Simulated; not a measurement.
# AlGaH (quartet): PBE, r2SCAN, PBE0, B3LYP over vertical spin and charge gaps and displaced geometries, cc-pVTZ, part 2 of 3

Gaussian basis; cc-pVTZ, all electrons in the functionals. Earlier steps stand in the parts before.

## Step 16: PBE0, charge 0, quartet

in.yaml

```yaml
crystal:
  periodic: [false, false, false]
  atoms:
    - {symbol: Al, position_ang: [0.000000, 0.000000, 2.058500]}
    - {symbol: Ga, position_ang: [0.000000, 0.000000, -0.249900]}
    - {symbol: H, position_ang: [0.000000, 0.000000, -1.808600]}
basis:
  gaussian: {orbitals: cc-pVTZ}
magnetization: {spin_polarized: true, initial_magnetization: 3}
hamiltonian: {xc: {name: PBE0}}
output: {forces: true, orbitals: {seedname: orbitals}}
```

Started as:

```bash
dft run in.yaml --threads 1 --pin off --events-out ev --progress --plain --max-ram 2393MiB
```

Output, shortened:

```text
Functional definition: PBE0
  name "PBE0"
  cite "Adamo & Barone, J. Chem. Phys. 110, 6158 (1999) doi:10.1063/1.478522"
  cite "Perdew, Burke & Ernzerhof, Phys. Rev. Lett. 77, 3865 (1996) doi:10.1103/PhysRevLett.77.3865"
  parent pbe
[...]
745 factors; their error is unknown
[...]
mean field -58979.74709025 eV, -2167.4657276582 hartree, gradient 6.5e-5 eV, S^2 3.752785; 0 other end points of the search recorded, 0 dependent functions left out
[...]
reference -58979.74711774 eV, -2167.4657286684 hartree; 24, 21 occupied and 67, 70 virtual orbitals, 745 factors
Total energy: -58979.74711774 eV, -2167.4657286684 hartree
Atom 0 at     0.000000     0.000000     2.058500 Å, force     0.000000     0.000000     0.041541 eV/Å
Atom 1 at     0.000000     0.000000    -0.249900 Å, force    -0.000000     0.000000    -0.061710 eV/Å
Atom 2 at     0.000000     0.000000    -1.808600 Å, force     0.000000    -0.000000     0.020168 eV/Å
Dipole moment:    -0.000000     0.000000     0.105435 e Å
```

Run time: 3.6 s. Hardware: 1 thread of Arm Neoverse V1, shared host.

From the report: ⟨S²⟩ of the determinant 3.753 (pure quartet: 3.75).

## Step 17: PBE0, charge 0, doublet

Edit in.yaml of step 16 so:

```diff
@@ -8,3 +8,3 @@
   gaussian: {orbitals: cc-pVTZ}
-magnetization: {spin_polarized: true, initial_magnetization: 3}
+magnetization: {spin_polarized: true, initial_magnetization: 1}
 hamiltonian: {xc: {name: PBE0}}
```

Launched as before.

Output, shortened:

```text
Functional definition: PBE0
  name "PBE0"
  cite "Adamo & Barone, J. Chem. Phys. 110, 6158 (1999) doi:10.1063/1.478522"
  cite "Perdew, Burke & Ernzerhof, Phys. Rev. Lett. 77, 3865 (1996) doi:10.1103/PhysRevLett.77.3865"
  parent pbe
[...]
745 factors; their error is unknown
[...]
mean field -58980.03706200 eV, -2167.4763839236 hartree, gradient 1.4e-5 eV, S^2 0.957490; 7 other end points of the search recorded, 0 dependent functions left out
[...]
WARN: the results are in doubt because the forces break the atoms' symmetry
Total energy: -58980.03708773 eV, -2167.4763848692 hartree
Atom 0 at     0.000000     0.000000     2.058500 Å, force    -0.009612    -0.000000     2.338172 eV/Å
Atom 1 at     0.000000     0.000000    -0.249900 Å, force     0.023847     0.000000    -1.858266 eV/Å
Atom 2 at     0.000000     0.000000    -1.808600 Å, force    -0.014235    -0.000000    -0.479907 eV/Å
Dipole moment:    -0.003868     0.000000    -0.219782 e Å
In doubt: the forces break the atoms' symmetry
```

Run time: 15 s. Hardware: 1 thread of Arm Neoverse V1, shared host.

From the report: ⟨S²⟩ of the determinant 0.957 (pure doublet: 0.75). Mind the lines of doubt at the end of the log.

From charge 0, quartet: -0.290 eV.

## Step 18: PBE0, charge 0, sextet

Edit in.yaml of step 17 so:

```diff
@@ -8,4 +8,4 @@
   gaussian: {orbitals: cc-pVTZ}
-magnetization: {spin_polarized: true, initial_magnetization: 1}
+magnetization: {spin_polarized: true, initial_magnetization: 5}
 hamiltonian: {xc: {name: PBE0}}
-output: {forces: true, orbitals: {seedname: orbitals}}
+output: {orbitals: {seedname: orbitals}}
```

Same command.

Output, shortened:

```text
Functional definition: PBE0
  name "PBE0"
  cite "Adamo & Barone, J. Chem. Phys. 110, 6158 (1999) doi:10.1063/1.478522"
  cite "Perdew, Burke & Ernzerhof, Phys. Rev. Lett. 77, 3865 (1996) doi:10.1103/PhysRevLett.77.3865"
  parent pbe
[...]
745 factors; their error is unknown
[...]
mean field -58973.85494096 eV, -2167.2491951655 hartree, gradient 4.3e-5 eV, S^2 8.754159; 2 other end points of the search recorded, 0 dependent functions left out
reference -58973.85496860 eV, -2167.2491961816 hartree; 25, 20 occupied and 66, 71 virtual orbitals, 745 factors
Total energy: -58973.85496860 eV, -2167.2491961816 hartree
```

Wall time 5 s (1 thread of Arm Neoverse V1, shared host).

From the report: ⟨S²⟩ of the determinant 8.754 (pure sextet: 8.75).

From charge 0, quartet: +5.892 eV.

## Step 19: PBE0, charge 1, triplet

Edit in.yaml of step 18 so:

```diff
@@ -8,4 +8,5 @@
   gaussian: {orbitals: cc-pVTZ}
-magnetization: {spin_polarized: true, initial_magnetization: 5}
+total_charge: 1
+magnetization: {spin_polarized: true, initial_magnetization: 2}
 hamiltonian: {xc: {name: PBE0}}
-output: {orbitals: {seedname: orbitals}}
+output: {forces: true, orbitals: {seedname: orbitals}}
```

The command is unchanged.

Output, shortened:

```text
Functional definition: PBE0
  name "PBE0"
  cite "Adamo & Barone, J. Chem. Phys. 110, 6158 (1999) doi:10.1063/1.478522"
  cite "Perdew, Burke & Ernzerhof, Phys. Rev. Lett. 77, 3865 (1996) doi:10.1103/PhysRevLett.77.3865"
  parent pbe
[...]
745 factors; their error is unknown
[...]
mean field -58972.74728038 eV, -2167.2084893900 hartree, gradient 2.1e-5 eV, S^2 2.005447; 1 other end points of the search recorded, 0 dependent functions left out
[...]
reference -58972.74731148 eV, -2167.2084905332 hartree; 23, 21 occupied and 68, 70 virtual orbitals, 745 factors
Total energy: -58972.74731148 eV, -2167.2084905332 hartree
Atom 0 at     0.000000     0.000000     2.058500 Å, force     0.000000     0.000000     1.586249 eV/Å
Atom 1 at     0.000000     0.000000    -0.249900 Å, force    -0.000000     0.000000    -1.724290 eV/Å
Atom 2 at     0.000000     0.000000    -1.808600 Å, force     0.000000    -0.000000     0.138041 eV/Å
Dipole moment:     0.000000     0.000000     0.607345 e Å
```

Wall time 4.8 s (1 thread of Arm Neoverse V1, shared host).

From the report: ⟨S²⟩ of the determinant 2.005 (pure triplet: 2.00).

From charge 0, quartet: +7.000 eV.

## Step 20: PBE0, charge 1, quintet

Edit in.yaml of step 19 so:

```diff
@@ -9,4 +9,4 @@
 total_charge: 1
-magnetization: {spin_polarized: true, initial_magnetization: 2}
+magnetization: {spin_polarized: true, initial_magnetization: 4}
 hamiltonian: {xc: {name: PBE0}}
-output: {forces: true, orbitals: {seedname: orbitals}}
+output: {orbitals: {seedname: orbitals}}
```

Launched as before.

Output, shortened:

```text
Functional definition: PBE0
  name "PBE0"
  cite "Adamo & Barone, J. Chem. Phys. 110, 6158 (1999) doi:10.1063/1.478522"
  cite "Perdew, Burke & Ernzerhof, Phys. Rev. Lett. 77, 3865 (1996) doi:10.1103/PhysRevLett.77.3865"
  parent pbe
[...]
745 factors; their error is unknown
[...]
mean field -58968.87424025 eV, -2167.0661577905 hartree, gradient 2.5e-5 eV, S^2 6.007106; 0 other end points of the search recorded, 0 dependent functions left out
reference -58968.87427123 eV, -2167.0661589290 hartree; 24, 20 occupied and 67, 71 virtual orbitals, 745 factors
Total energy: -58968.87427123 eV, -2167.0661589290 hartree
```

Wall time 3.2 s (1 thread of Arm Neoverse V1, shared host).

From the report: ⟨S²⟩ of the determinant 6.007 (pure quintet: 6.00).

From charge 0, quartet: +10.873 eV.

Orbitals, density, ELF and potential are computed afterwards from the orbital file.

Frontier orbitals at PBE0/cc-pVTZ (alpha spin), with the share of their density that lies nearest to each atom:

```tsv
orbital	energy (eV)	lies on
HOMO	-11.21	Al1 52 %; Ga2 45 %
LUMO	-6.78	Al1 49 %; Ga2 38 %; H3 14 %
```

ELF in a plane through or near 3 of the atoms.

Values, 10 rows by 14 columns:
```
0.00 0.00 0.00 0.00 0.00 0.00 0.02 0.06 0.07 0.07 0.05 0.02 0.00 0.00
0.00 0.00 0.00 0.00 0.01 0.05 0.20 0.36 0.32 0.35 0.41 0.29 0.04 0.00
0.00 0.00 0.00 0.04 0.19 0.21 0.36 0.57 0.55 0.54 0.65 0.65 0.29 0.01
0.00 0.00 0.01 0.78 0.90 0.49 0.20 0.27 0.64 0.35 0.28 0.77 0.69 0.07
0.00 0.00 0.14 0.99 1.00 0.41 0.51 0.46 0.45 0.20 0.71 0.27 0.80 0.21
0.00 0.00 0.19 1.00 1.00 0.35 0.62 0.68 0.38 0.64 0.59 0.19 0.81 0.25
0.00 0.00 0.06 0.96 0.98 0.47 0.21 0.20 0.56 0.09 0.13 0.55 0.77 0.14
0.00 0.00 0.00 0.30 0.59 0.37 0.32 0.49 0.64 0.55 0.64 0.77 0.53 0.02
0.00 0.00 0.00 0.01 0.08 0.15 0.33 0.53 0.48 0.49 0.59 0.55 0.18 0.00
0.00 0.00 0.00 0.00 0.00 0.01 0.07 0.17 0.17 0.19 0.19 0.08 0.01 0.00
```
The map spans 9.3 Å across and 5.2 Å up, centred on the molecule. Atoms in the plane (x, y in Å): Al1 (2.1, 0.0), Ga2 (-0.2, 0.0), H3 (-1.8, 0.0).

On the surface of density 0.002 e/bohr³ the electrostatic potential runs from 5.30 V near Ga2 to 6.42 V near H3.

The spin density lies nearest to Al1 55 %; Ga2 32 %; H3 12 %.

## Step 21: PBE0, displaced geometry v1

in.yaml

```yaml
crystal:
  periodic: [false, false, false]
  atoms:
    - {symbol: Al, position_ang: [-0.015433, -0.009008, 2.080140]}
    - {symbol: Ga, position_ang: [-0.016266, -0.025151, -0.239413]}
    - {symbol: H, position_ang: [0.031698, 0.034159, -1.840727]}
basis:
  gaussian: {orbitals: cc-pVTZ}
magnetization: {spin_polarized: true, initial_magnetization: 3}
hamiltonian: {xc: {name: PBE0}}
output: {orbitals: {seedname: orbitals}}
```

Launched as before.

Output, shortened:

```text
Functional definition: PBE0
  name "PBE0"
  cite "Adamo & Barone, J. Chem. Phys. 110, 6158 (1999) doi:10.1063/1.478522"
  cite "Perdew, Burke & Ernzerhof, Phys. Rev. Lett. 77, 3865 (1996) doi:10.1103/PhysRevLett.77.3865"
  parent pbe
[...]
745 factors; their error is unknown
[...]
mean field -58979.73192329 eV, -2167.4651702826 hartree, gradient 5.5e-5 eV, S^2 3.753004; 0 other end points of the search recorded, 0 dependent functions left out
reference -58979.73195080 eV, -2167.4651712937 hartree; 24, 21 occupied and 67, 70 virtual orbitals, 745 factors
Total energy: -58979.73195080 eV, -2167.4651712937 hartree
```

Wall time 3 s (1 thread of Arm Neoverse V1, shared host).

From the report: ⟨S²⟩ of the determinant 3.753 (pure quartet: 3.75).

From charge 0, quartet: +0.015 eV.

Orbitals, density, ELF and potential are computed afterwards from the orbital file.

Frontier orbitals at PBE0/cc-pVTZ (alpha spin), with the share of their density that lies nearest to each atom:

```tsv
orbital	energy (eV)	lies on
HOMO-1	-5.10	Al1 52 %; Ga2 44 %
HOMO	-5.10	Al1 52 %; Ga2 44 %
LUMO	-1.30	Al1 51 %; Ga2 35 %; H3 14 %
```

ELF in a plane through or near 3 of the atoms.

Ten even steps from '0' (0.00) to '9' (1.00):
```
0000000000000011111110000000
0000000000000122223332100000
0000000000001234444554421000
0000000111112445556666643100
0000001332222456666677754200
0000036876432346776667876410
0000179998531126774336787520
0000399999521214761112588730
0000599999524542642661388741
0001599999426462544773288741
0001599999426362544764288741
0000499999425642651661388741
0000399999512323661112688730
0000169998521125775336887620
0000025776332346766677876410
0000001232223456666677764200
0000000111122455555666653100
0000000000012344444444421000
0000000000001222222322100000
0000000000000111111110000000
```
The map spans 9.4 Å across and 5.3 Å up, centred on the molecule. Atoms in the plane (x, y in Å): Al1 (2.1, 0.0), Ga2 (-0.2, 0.0), H3 (-1.8, 0.0).

log10 of the density (e/Å³) in the same plane.

Values, 10 rows by 14 columns:
```
-4.0 -4.0 -4.0 -3.6 -3.2 -2.9 -2.6 -2.4 -2.3 -2.3 -2.4 -2.6 -3.0 -3.5
-4.0 -4.0 -3.6 -3.0 -2.6 -2.2 -2.0 -1.8 -1.7 -1.7 -1.7 -2.0 -2.4 -3.0
-4.0 -3.8 -3.2 -2.4 -1.9 -1.6 -1.4 -1.3 -1.3 -1.2 -1.3 -1.5 -2.0 -2.7
-4.0 -3.4 -2.6 -1.7 -1.1 -0.9 -0.7 -0.6 -0.8 -0.8 -0.8 -1.0 -1.6 -2.4
-4.0 -3.2 -2.3 -1.1 -0.2 -0.3  0.9  0.8 -0.4  0.2  1.0 -0.7 -1.3 -2.2
-4.0 -3.2 -2.2 -1.0  0.1 -0.1  1.5  1.4 -0.4  0.6  1.6 -0.6 -1.2 -2.1
-4.0 -3.3 -2.4 -1.4 -0.7 -0.5  0.2  0.1 -0.5 -0.5 -0.3 -0.8 -1.4 -2.2
-4.0 -3.6 -2.9 -2.1 -1.5 -1.2 -1.0 -0.9 -1.0 -1.0 -1.0 -1.2 -1.8 -2.5
-4.0 -4.0 -3.3 -2.7 -2.2 -1.8 -1.5 -1.4 -1.4 -1.4 -1.4 -1.7 -2.2 -2.8
-4.0 -4.0 -3.9 -3.3 -2.9 -2.5 -2.2 -2.1 -2.0 -2.0 -2.1 -2.3 -2.7 -3.2
```
The map spans 9.4 Å across and 5.3 Å up, centred on the molecule. Atoms in the plane (x, y in Å): Al1 (2.1, 0.0), Ga2 (-0.2, 0.0), H3 (-1.8, 0.0).

On the surface of density 0.002 e/bohr³ the electrostatic potential runs from -0.12 V near Ga2 to 0.98 V near Al1.

The spin density lies nearest to Al1 57 %; Ga2 37 %.

## Step 22: PBE0, displaced geometry v2

in.yaml

```yaml
crystal:
  periodic: [false, false, false]
  atoms:
    - {symbol: Al, position_ang: [0.084376, 0.005225, 2.053498]}
    - {symbol: Ga, position_ang: [-0.080498, 0.013599, -0.243309]}
    - {symbol: H, position_ang: [-0.003878, -0.018825, -1.810189]}
basis:
  gaussian: {orbitals: cc-pVTZ}
magnetization: {spin_polarized: true, initial_magnetization: 3}
hamiltonian: {xc: {name: PBE0}}
output: {forces: true, orbitals: {seedname: orbitals}}
```

The command is unchanged.

Output, shortened:

```text
Functional definition: PBE0
  name "PBE0"
  cite "Adamo & Barone, J. Chem. Phys. 110, 6158 (1999) doi:10.1063/1.478522"
  cite "Perdew, Burke & Ernzerhof, Phys. Rev. Lett. 77, 3865 (1996) doi:10.1103/PhysRevLett.77.3865"
  parent pbe
[...]
745 factors; their error is unknown
[...]
mean field -58979.73897559 eV, -2167.4654294498 hartree, gradient 7.3e-5 eV, S^2 3.752850; 0 other end points of the search recorded, 0 dependent functions left out
[...]
reference -58979.73900294 eV, -2167.4654304550 hartree; 24, 21 occupied and 67, 70 virtual orbitals, 745 factors
Total energy: -58979.73900294 eV, -2167.4654304550 hartree
Atom 0 at     0.084376     0.005225     2.053498 Å, force    -0.037874     0.008962     0.122208 eV/Å
Atom 1 at    -0.080498     0.013599    -0.243309 Å, force     0.113878    -0.025980    -0.278180 eV/Å
Atom 2 at    -0.003878    -0.018825    -1.810189 Å, force    -0.076004     0.017018     0.155972 eV/Å
Dipole moment:     0.008877    -0.000601     0.109759 e Å
```

It took 3.6 s on 1 thread of Arm Neoverse V1, shared host.

From the report: ⟨S²⟩ of the determinant 3.753 (pure quartet: 3.75).

From charge 0, quartet: +0.008 eV.

The fields below are evaluated on a grid from the run's orbitals.

Frontier orbitals at PBE0/cc-pVTZ (alpha spin), with the share of their density that lies nearest to each atom:

```tsv
orbital	energy (eV)	lies on
HOMO-1	-5.11	Al1 53 %; Ga2 43 %
HOMO	-5.11	Al1 52 %; Ga2 44 %
LUMO	-1.30	Al1 51 %; Ga2 34 %; H3 14 %
```

ELF in a plane through or near 3 of the atoms.

Values, 10 rows by 14 columns:
```
0.00 0.00 0.02 0.08 0.14 0.15 0.13 0.06 0.01 0.00 0.00 0.00 0.00 0.00
0.00 0.04 0.20 0.43 0.49 0.43 0.39 0.24 0.07 0.03 0.02 0.00 0.00 0.00
0.01 0.28 0.64 0.75 0.69 0.67 0.64 0.41 0.23 0.43 0.54 0.11 0.00 0.00
0.04 0.57 0.81 0.69 0.40 0.74 0.66 0.24 0.32 0.89 0.96 0.65 0.01 0.00
0.12 0.76 0.87 0.10 0.56 0.54 0.34 0.51 0.17 0.99 1.00 0.97 0.05 0.00
0.16 0.80 0.88 0.21 0.82 0.45 0.21 0.26 0.26 0.99 1.00 0.98 0.08 0.00
0.09 0.73 0.88 0.33 0.07 0.69 0.39 0.29 0.19 0.93 0.99 0.86 0.03 0.00
0.02 0.44 0.76 0.80 0.65 0.68 0.66 0.35 0.30 0.51 0.62 0.15 0.00 0.00
0.01 0.15 0.48 0.65 0.57 0.52 0.57 0.47 0.22 0.13 0.09 0.01 0.00 0.00
0.00 0.01 0.08 0.22 0.25 0.25 0.29 0.22 0.06 0.01 0.00 0.00 0.00 0.00
```
The map spans 9.3 Å across and 5.4 Å up, centred on the molecule. Atoms in the plane (x, y in Å): Al1 (-2.1, 0.0), Ga2 (0.2, -0.1), H3 (1.8, 0.0).

log10 of the density (e/Å³) in the same plane.

Ten even steps from ' ' (-4.0) to '@' (2.0):
```
    ......::::::::::::::::::::::........                
  ....::::::::--------------::::::::........            
....::::::------------------------::::::::....          
....::::----==================--------::::::....        
..::::----==========================------::::..        
..::----================================----::....      
::::--======++++++++++++++++++++++++======----::..      
::::--====++++****++++++++******++++++++++==--::....    
::----====++**%%%%**++++**##%%##********++==--::::..    
::--====++++**@@@@##******%%@@%%##********====::::..    
::--====++++**@@%%##******%%@@@@##********====::::..    
::----====++**####**++++**%%%%%%********++==--::::..    
::::--====++++++++++++++++**##****++++++++==--::....    
::::----====++++++++++++++++++++++++======----::..      
..::----==============++++++++++========----::....      
..::::----==========================------::::..        
....::::------==================--------::::....        
....::::::--------------------------::::::....          
  ....::::::::----------------::::::::......            
    ......::::::::::::::::::::::::........              
```
The map spans 9.3 Å across and 5.4 Å up, centred on the molecule. Atoms in the plane (x, y in Å): Al1 (-2.1, 0.0), Ga2 (0.2, -0.1), H3 (1.8, 0.0).

On the surface of density 0.002 e/bohr³ the electrostatic potential runs from -0.12 to 1.00 V.

The spin density lies nearest to Al1 58 %; Ga2 36 %.

## Step 23: B3LYP, charge 0, quartet

in.yaml

```yaml
crystal:
  periodic: [false, false, false]
  atoms:
    - {symbol: Al, position_ang: [0.000000, 0.000000, 2.058500]}
    - {symbol: Ga, position_ang: [0.000000, 0.000000, -0.249900]}
    - {symbol: H, position_ang: [0.000000, 0.000000, -1.808600]}
basis:
  gaussian: {orbitals: cc-pVTZ}
magnetization: {spin_polarized: true, initial_magnetization: 3}
hamiltonian: {xc: {name: B3LYP}}
```

Same command.

Output, shortened:

```text
Functional definition: B3LYP
  name "B3LYP"
  cite "Stephens, Devlin, Chabalowski & Frisch, J. Phys. Chem. 98, 11623 (1994) doi:10.1021/j100096a001"
  cite "Becke, Phys. Rev. A 38, 3098 (1988) doi:10.1103/PhysRevA.38.3098"
  cite "Lee, Yang & Parr, Phys. Rev. B 37, 785 (1988) doi:10.1103/PhysRevB.37.785"
  cite "Vosko, Wilk & Nusair, Can. J. Phys. 58, 1200 (1980) doi:10.1139/p80-159"
[...]
737 factors; their error is unknown
[...]
mean field -58991.50878108 eV, -2167.8979618240 hartree, gradient 3.2e-5 eV, S^2 3.752028; 0 other end points of the search recorded, 0 dependent functions left out
reference -58991.50897504 eV, -2167.8979689519 hartree; 24, 21 occupied and 67, 70 virtual orbitals, 737 factors
Total energy: -58991.50897504 eV, -2167.8979689519 hartree
```

It took 3.1 s on 1 thread of Arm Neoverse V1, shared host.

From the report: ⟨S²⟩ of the determinant 3.752 (pure quartet: 3.75).

## Step 24: B3LYP, charge 0, doublet

Edit in.yaml of step 23 so:

```diff
@@ -8,3 +8,3 @@
   gaussian: {orbitals: cc-pVTZ}
-magnetization: {spin_polarized: true, initial_magnetization: 3}
+magnetization: {spin_polarized: true, initial_magnetization: 1}
 hamiltonian: {xc: {name: B3LYP}}
```

Same command.

Output, shortened:

```text
Functional definition: B3LYP
  name "B3LYP"
  cite "Stephens, Devlin, Chabalowski & Frisch, J. Phys. Chem. 98, 11623 (1994) doi:10.1021/j100096a001"
  cite "Becke, Phys. Rev. A 38, 3098 (1988) doi:10.1103/PhysRevA.38.3098"
  cite "Lee, Yang & Parr, Phys. Rev. B 37, 785 (1988) doi:10.1103/PhysRevB.37.785"
  cite "Vosko, Wilk & Nusair, Can. J. Phys. 58, 1200 (1980) doi:10.1139/p80-159"
[...]
737 factors; their error is unknown
[...]
mean field -58992.06705273 eV, -2167.9184779287 hartree, gradient 7.3e-6 eV, S^2 0.753129; 4 other end points of the search recorded, 0 dependent functions left out
reference -58992.06724880 eV, -2167.9184851342 hartree; 23, 22 occupied and 68, 69 virtual orbitals, 737 factors
Total energy: -58992.06724880 eV, -2167.9184851342 hartree
```

Wall time 10 s (1 thread of Arm Neoverse V1, shared host).

From the report: ⟨S²⟩ of the determinant 0.753 (pure doublet: 0.75).

From charge 0, quartet: -0.558 eV.

## Step 25: B3LYP, charge 0, sextet

Edit in.yaml of step 24 so:

```diff
@@ -8,3 +8,3 @@
   gaussian: {orbitals: cc-pVTZ}
-magnetization: {spin_polarized: true, initial_magnetization: 1}
+magnetization: {spin_polarized: true, initial_magnetization: 5}
 hamiltonian: {xc: {name: B3LYP}}
```

The command is unchanged.

Output, shortened:

```text
Functional definition: B3LYP
  name "B3LYP"
  cite "Stephens, Devlin, Chabalowski & Frisch, J. Phys. Chem. 98, 11623 (1994) doi:10.1021/j100096a001"
  cite "Becke, Phys. Rev. A 38, 3098 (1988) doi:10.1103/PhysRevA.38.3098"
  cite "Lee, Yang & Parr, Phys. Rev. B 37, 785 (1988) doi:10.1103/PhysRevB.37.785"
  cite "Vosko, Wilk & Nusair, Can. J. Phys. 58, 1200 (1980) doi:10.1139/p80-159"
[...]
737 factors; their error is unknown
[...]
mean field -58985.35723693 eV, -2167.6718967461 hartree, gradient 2.0e-5 eV, S^2 8.754150; 6 other end points of the search recorded, 0 dependent functions left out
reference -58985.35743140 eV, -2167.6719038928 hartree; 25, 20 occupied and 66, 71 virtual orbitals, 737 factors
Total energy: -58985.35743140 eV, -2167.6719038928 hartree
```

Run time: 10 s. Hardware: 1 thread of Arm Neoverse V1, shared host.

From the report: ⟨S²⟩ of the determinant 8.754 (pure sextet: 8.75).

From charge 0, quartet: +6.152 eV.

## Step 26: B3LYP, charge 1, triplet

Edit in.yaml of step 25 so:

```diff
@@ -8,3 +8,4 @@
   gaussian: {orbitals: cc-pVTZ}
-magnetization: {spin_polarized: true, initial_magnetization: 5}
+total_charge: 1
+magnetization: {spin_polarized: true, initial_magnetization: 2}
 hamiltonian: {xc: {name: B3LYP}}
```

The command is unchanged.

Output, shortened:

```text
Functional definition: B3LYP
  name "B3LYP"
  cite "Stephens, Devlin, Chabalowski & Frisch, J. Phys. Chem. 98, 11623 (1994) doi:10.1021/j100096a001"
  cite "Becke, Phys. Rev. A 38, 3098 (1988) doi:10.1103/PhysRevA.38.3098"
  cite "Lee, Yang & Parr, Phys. Rev. B 37, 785 (1988) doi:10.1103/PhysRevB.37.785"
  cite "Vosko, Wilk & Nusair, Can. J. Phys. 58, 1200 (1980) doi:10.1139/p80-159"
[...]
737 factors; their error is unknown
[...]
mean field -58984.63324270 eV, -2167.6452904487 hartree, gradient 2.2e-5 eV, S^2 2.004727; 1 other end points of the search recorded, 0 dependent functions left out
reference -58984.63345171 eV, -2167.6452981298 hartree; 23, 21 occupied and 68, 70 virtual orbitals, 737 factors
Total energy: -58984.63345171 eV, -2167.6452981298 hartree
```

It took 4.6 s on 1 thread of Arm Neoverse V1, shared host.

From the report: ⟨S²⟩ of the determinant 2.005 (pure triplet: 2.00).

From charge 0, quartet: +6.876 eV.

(Part 2 of 3 ends here.)
